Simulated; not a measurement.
**GaCO+ (triplet): one geometry, many settings**

What do other methods and options give for GaCO+ (triplet) at this geometry, and how long do they take?

Computed with an electronic-structure code, Gaussian basis. Level: the settings change from run to run.

29 further runs of the same task are left out: 4 for a known fault of the program, 11 that didn't finish, 14 set aside as unsound or not needed.

### Step 1. What is computed

The geometry is a PBE0/def2-TZVP stationary point (not a proven minimum) of the parent state, kept for this charge and spin. No spin-orbit coupling is included. The filled d shell of Ga may be among the frozen orbitals whatever the setting's name suggests; the logs give the count.

3 atoms, charge 1, spin multiplicity 3.

Atoms are counted from 1 here; the program's logs count them from 0.

Bond lengths: Ga1–C2 1.839 Å, C2–O3 1.161 Å. Angles: Ga1–C2–O3 180.0°.

### Step 2. HF/cc-pVDZ

The input, in.yaml:

```yaml
crystal:
  periodic: [false, false, false]
  atoms:
    - {symbol: Ga, position_ang: [0.000000, 0.000000, 1.613200]}
    - {symbol: C, position_ang: [0.000000, 0.000000, -0.226200]}
    - {symbol: O, position_ang: [0.000000, 0.000000, -1.387000]}
basis:
  gaussian: {orbitals: cc-pVDZ}
total_charge: 1
magnetization: {spin_polarized: false, initial_magnetization: 2}
hamiltonian: {xc: hf}
output: {forces: true, orbitals: {seedname: orbitals}}
```

Started as:

```bash
$ dft run in.yaml --threads 1 --pin off --events-out ev --progress --plain --max-ram 2393MiB
```

The log of the run:

```text
Functional definition: HF
  name "HF"
  cite "Fock, Z. Phys. 61, 126 (1930) doi:10.1007/BF01340294"
  parent pbe
  exchange = exact_x
  correlation = 0
586 factors; integrals over basis functions are off by at most 1.3e-3 eV
mean field evaluation 1: about -55383.1693 eV, gradient 5.5e1 eV
mean field evaluation 2: about -55383.2786 eV, gradient 5.4e1 eV
mean field evaluation 4: about -55391.1010 eV, gradient 8.4e0 eV
mean field evaluation 8: about -55391.5397 eV, gradient 1.4e0 eV
mean field evaluation 16: about -55391.5791 eV, gradient 2.1e-5 eV
mean field evaluation 32: about -55379.2672 eV, gradient 1.7e0 eV
mean field evaluation 64: about -55391.5683 eV, gradient 5.9e-1 eV
mean field -55391.57908970 eV, -2035.6029857857 hartree, gradient 2.8e-5 eV, S^2 2.000000; 0 other end points of the search recorded, 0 dependent functions left out
the calculation of the forces begins
reference -55391.57908970 eV, -2035.6029857857 hartree; 23, 21 occupied and 32, 34 virtual orbitals, 586 factors
Total energy: -55391.57908970 eV, -2035.6029857857 hartree
Atom 0 at     0.000000     0.000000     1.613200 Å, force     0.000000    -0.000000     2.596871 eV/Å
Atom 1 at     0.000000     0.000000    -0.226200 Å, force     0.000000    -0.000000    -9.054234 eV/Å
Atom 2 at     0.000000     0.000000    -1.387000 Å, force    -0.000000     0.000000     6.457364 eV/Å
Dipole moment:     0.000000    -0.000000     0.523077 e Å
```

Run time: 1.1 s. Hardware: 1 thread of Arm Neoverse V2, shared host.

### Step 3. HF/cc-pVDZ

in.yaml: that of step 2 with these lines changed.

```diff
@@ -11,2 +11,2 @@
 hamiltonian: {xc: hf}
-output: {forces: true, orbitals: {seedname: orbitals}}
+output: {orbitals: {seedname: orbitals}}
```

The command is unchanged.

The log of the run:

```text
Functional definition: HF
  name "HF"
  cite "Fock, Z. Phys. 61, 126 (1930) doi:10.1007/BF01340294"
  parent pbe
  exchange = exact_x
  correlation = 0
586 factors; integrals over basis functions are off by at most 1.3e-3 eV
mean field evaluation 1: about -55383.1693 eV, gradient 5.5e1 eV
mean field evaluation 2: about -55383.2786 eV, gradient 5.4e1 eV
mean field evaluation 4: about -55391.1010 eV, gradient 8.4e0 eV
mean field evaluation 8: about -55391.5397 eV, gradient 1.4e0 eV
mean field evaluation 16: about -55391.5791 eV, gradient 2.1e-5 eV
mean field evaluation 32: about -55379.2672 eV, gradient 1.7e0 eV
mean field evaluation 64: about -55391.5683 eV, gradient 5.9e-1 eV
mean field -55391.57908970 eV, -2035.6029857857 hartree, gradient 2.8e-5 eV, S^2 2.000000; 0 other end points of the search recorded, 0 dependent functions left out
reference -55391.57908970 eV, -2035.6029857857 hartree; 23, 21 occupied and 32, 34 virtual orbitals, 586 factors
Total energy: -55391.57908970 eV, -2035.6029857857 hartree
```

Run time: 0.87 s. Hardware: 1 thread of Arm Neoverse V2, shared host.

### Step 4. CCSD(T) on ROHF/cc-pVDZ

in.yaml: that of step 3 with these lines changed.

```diff
@@ -10,3 +10,4 @@
 magnetization: {spin_polarized: false, initial_magnetization: 2}
-hamiltonian: {xc: hf}
-output: {orbitals: {seedname: orbitals}}
+correlation: {method: ccsd_t, electrons: outside_noble_gas}
+accuracy: high
+scf: {lower_state_search: off}
```

Same command.

The log of the run, shortened:

```text
Functional definition: HF
  name "HF"
  cite "Fock, Z. Phys. 61, 126 (1930) doi:10.1007/BF01340294"
  parent pbe
[...]
1074 factors; integrals over basis functions are off by at most 4.5e-9 eV
[...]
mean field -55391.57922521 eV, -2035.6029907654 hartree, gradient 5.6e-8 eV, S^2 2.000000; 0 other end points of the search recorded, 0 dependent functions left out
16 core orbitals not correlated, not the lowest: weight in the atoms' cores, before any rotation towards them, 0.992 or more for the frozen orbitals, at most 0.006 for the correlated occupied ones
reference -55391.57922521 eV, -2035.6029907654 hartree; 7, 5 occupied and 32, 34 virtual orbitals, 1074 factors
second order -8.78244811 eV of doubles, -0.02807342 eV of singles
cycle   1  -8.44251011 eV  change    3.7e-1 eV  update   1.2e-1
[...]
cycle  24  -8.95011721 eV  change   1.2e-11 eV  update  9.7e-10
perturbative correction -0.38146129 eV, -0.0140184439 hartree
Total energy: -55400.91080371 eV, -2035.9459199501 hartree
Checks for a lower state left out: stability, starts, cluster_reference, orbital_swaps, neighbouring_geometries, increment
```

Run time: 2.3 s. Hardware: 1 thread of Arm Neoverse V2, shared host.

From the report: correlation -9.3316 eV; T1 0.026; largest double amplitude 0.06.

### Step 5. HF/def2-SVP

The input, in.yaml:

```yaml
crystal:
  periodic: [false, false, false]
  atoms:
    - {symbol: Ga, position_ang: [0.000000, 0.000000, 1.613200]}
    - {symbol: C, position_ang: [0.000000, 0.000000, -0.226200]}
    - {symbol: O, position_ang: [0.000000, 0.000000, -1.387000]}
basis:
  gaussian: {orbitals: def2-SVP}
total_charge: 1
magnetization: {spin_polarized: true, initial_magnetization: 2}
hamiltonian: {xc: hf}
scf: {lower_state_search: light}
output: {orbitals: {seedname: orbitals}}
```

The command is unchanged.

The log of the run:

```text
Functional definition: HF
  name "HF"
  cite "Fock, Z. Phys. 61, 126 (1930) doi:10.1007/BF01340294"
  parent pbe
  exchange = exact_x
  correlation = 0
591 factors; integrals over basis functions are off by at most 1.3e-3 eV
mean field evaluation 1: about -55374.6077 eV, gradient 4.1e1 eV
mean field evaluation 2: about -55374.7009 eV, gradient 4.0e1 eV
mean field evaluation 4: about -55382.6066 eV, gradient 4.9e0 eV
mean field evaluation 8: about -55382.9744 eV, gradient 5.1e-1 eV
mean field evaluation 16: about -55383.0113 eV, gradient 2.5e-5 eV
mean field evaluation 32: about -55378.5678 eV, gradient 2.5e1 eV
mean field evaluation 64: about -55377.0824 eV, gradient 1.7e1 eV
mean field evaluation 96: about -55378.4849 eV, gradient 6.6e0 eV
mean field evaluation 128: about -55382.9938 eV, gradient 5.9e-1 eV
mean field -55383.01131272 eV, -2035.2881257892 hartree, gradient 3.3e-5 eV, S^2 2.011070; 0 other end points of the search recorded, 0 dependent functions left out
reference -55383.01131272 eV, -2035.2881257892 hartree; 23, 21 occupied and 37, 39 virtual orbitals, 591 factors
Total energy: -55383.01131272 eV, -2035.2881257892 hartree
```

Run time: 1.9 s. Hardware: 1 thread of Arm Neoverse V2, shared host.

From the report: ⟨S²⟩ of the determinant 2.011 (pure triplet: 2.00).

### Step 6. BCCD on UHF/cc-pVDZ

in.yaml: that of step 5 with these lines changed.

```diff
@@ -7,7 +7,5 @@
 basis:
-  gaussian: {orbitals: def2-SVP}
+  gaussian: {orbitals: cc-pVDZ}
 total_charge: 1
 magnetization: {spin_polarized: true, initial_magnetization: 2}
-hamiltonian: {xc: hf}
-scf: {lower_state_search: light}
-output: {orbitals: {seedname: orbitals}}
+correlation: {method: bccd, electrons: outside_noble_gas, diis_vectors: 2}
```

Launched as before.

The log of the run, shortened:

```text
Functional definition: HF
  name "HF"
  cite "Fock, Z. Phys. 61, 126 (1930) doi:10.1007/BF01340294"
  parent pbe
[...]
586 factors; integrals over basis functions are off by at most 1.3e-3 eV
[...]
mean field -55391.65545624 eV, -2035.6057922044 hartree, gradient 3.6e-6 eV, S^2 2.010927; 8 other end points of the search recorded, 0 dependent functions left out
determinant -55391.65545624 eV, -2035.6057922044 hartree, with singles and doubles -55400.54904744 eV, -2035.9326256527 hartree
determinant -55387.47910199 eV, -2035.4523140162 hartree, with singles and doubles -55395.24462381 eV, -2035.7376916797 hartree
determinant -55386.69877346 eV, -2035.4236374718 hartree, with singles and doubles -55394.45448586 eV, -2035.7086546457 hartree
16 core orbitals not correlated, not the lowest: weight in the atoms' cores, before any rotation towards them, 0.992 or more for the frozen orbitals, at most 0.006 for the correlated occupied ones
reference -55391.65545624 eV, -2035.6057922044 hartree; 7, 5 occupied and 32, 34 virtual orbitals, 586 factors
second order -8.72561713 eV of doubles, -0.00000000 eV of singles
cycle   1  -8.84091004 eV  change    5.3e-2 eV  update   2.4e-2
[...]
cycle  12  -8.84967905 eV  change   -3.7e-6 eV  update   1.0e-5
Total energy: -55400.50513529 eV, -2035.9310119109 hartree
```

Run time: 8.5 s. Hardware: 1 thread of Arm Neoverse V2, shared host.

From the report: ⟨S²⟩ of the determinant 2.011 (pure triplet: 2.00); correlation -8.8497 eV; largest double amplitude 0.06.

### Step 7. CCSD on ROHF/def2-SVP

The input, in.yaml:

```yaml
crystal:
  periodic: [false, false, false]
  atoms:
    - {symbol: Ga, position_ang: [0.000000, 0.000000, 1.613200]}
    - {symbol: C, position_ang: [0.000000, 0.000000, -0.226200]}
    - {symbol: O, position_ang: [0.000000, 0.000000, -1.387000]}
basis:
  gaussian: {orbitals: def2-SVP}
total_charge: 1
magnetization: {spin_polarized: false, initial_magnetization: 2}
correlation: {method: ccsd, electrons: valence, diis_vectors: 1}
accuracy: high
```

The command is unchanged.

The log of the run, shortened:

```text
Functional definition: HF
  name "HF"
  cite "Fock, Z. Phys. 61, 126 (1930) doi:10.1007/BF01340294"
  parent pbe
[...]
1086 factors; integrals over basis functions are off by at most 9.2e-9 eV
[...]
mean field -55382.92903597 eV, -2035.2851021742 hartree, gradient 2.0e-8 eV, S^2 2.000000; 10 other end points of the search recorded, 0 dependent functions left out
[...]
determinant -55382.92903597 eV, -2035.2851021742 hartree, with singles and doubles -55395.45766864 eV, -2035.7455209328 hartree
determinant -55378.48610723 eV, -2035.1218275545 hartree, with singles and doubles -55390.08608131 eV, -2035.5481187392 hartree
determinant -55377.71410898 eV, -2035.0934571421 hartree, with singles and doubles -55389.28942403 eV, -2035.5188421241 hartree
11 core orbitals not correlated: weight in the atoms' cores, before any rotation towards them, 1.000 or more for the frozen orbitals, at most 0.000 for the correlated occupied ones
reference -55382.92903597 eV, -2035.2851021742 hartree; 12, 10 occupied and 37, 39 virtual orbitals, 1086 factors
second order -12.70781743 eV of doubles, -0.04340738 eV of singles
cycle   1  -12.52921770 eV  change   -5.9e-4 eV  update   1.5e-3
[...]
cycle  41  -12.52973146 eV  change   -2.5e-9 eV  update   1.7e-9
Total energy: -55395.45876742 eV, -2035.7455613123 hartree
```

It took 16 s on 1 thread of Arm Neoverse V2, shared host; peak memory 0.26 GiB.

From the report: correlation -12.5297 eV; T1 0.021; largest double amplitude 0.06.

### Step 8. The runs in one table

```csv
level,correlated,functions,energy (eV),time
HF/cc-pVDZ,,55,-55391.5791,1.1 s
HF/cc-pVDZ,,55,-55391.5791,0.87 s
CCSD(T) on ROHF/cc-pVDZ,outside noble gas,55,-55400.9108,2.3 s
HF/def2-SVP,,60,-55383.0113,1.9 s
BCCD on UHF/cc-pVDZ,outside noble gas,55,-55400.5051,8.5 s
CCSD on ROHF/def2-SVP,valence,60,-55395.4588,16 s
```

### Step 9. Results

```
quantity                        value
    runs                            6
quickest           HF/cc-pVDZ, 0.87 s
 slowest  CCSD on ROHF/def2-SVP, 16 s
```

What this shows: Total energies in different bases, with other cores or another treatment of relativity can't be set against each other. CCSD on ROHF/def2-SVP took 18 times as long as HF/cc-pVDZ; the jobs differ in more than the method.
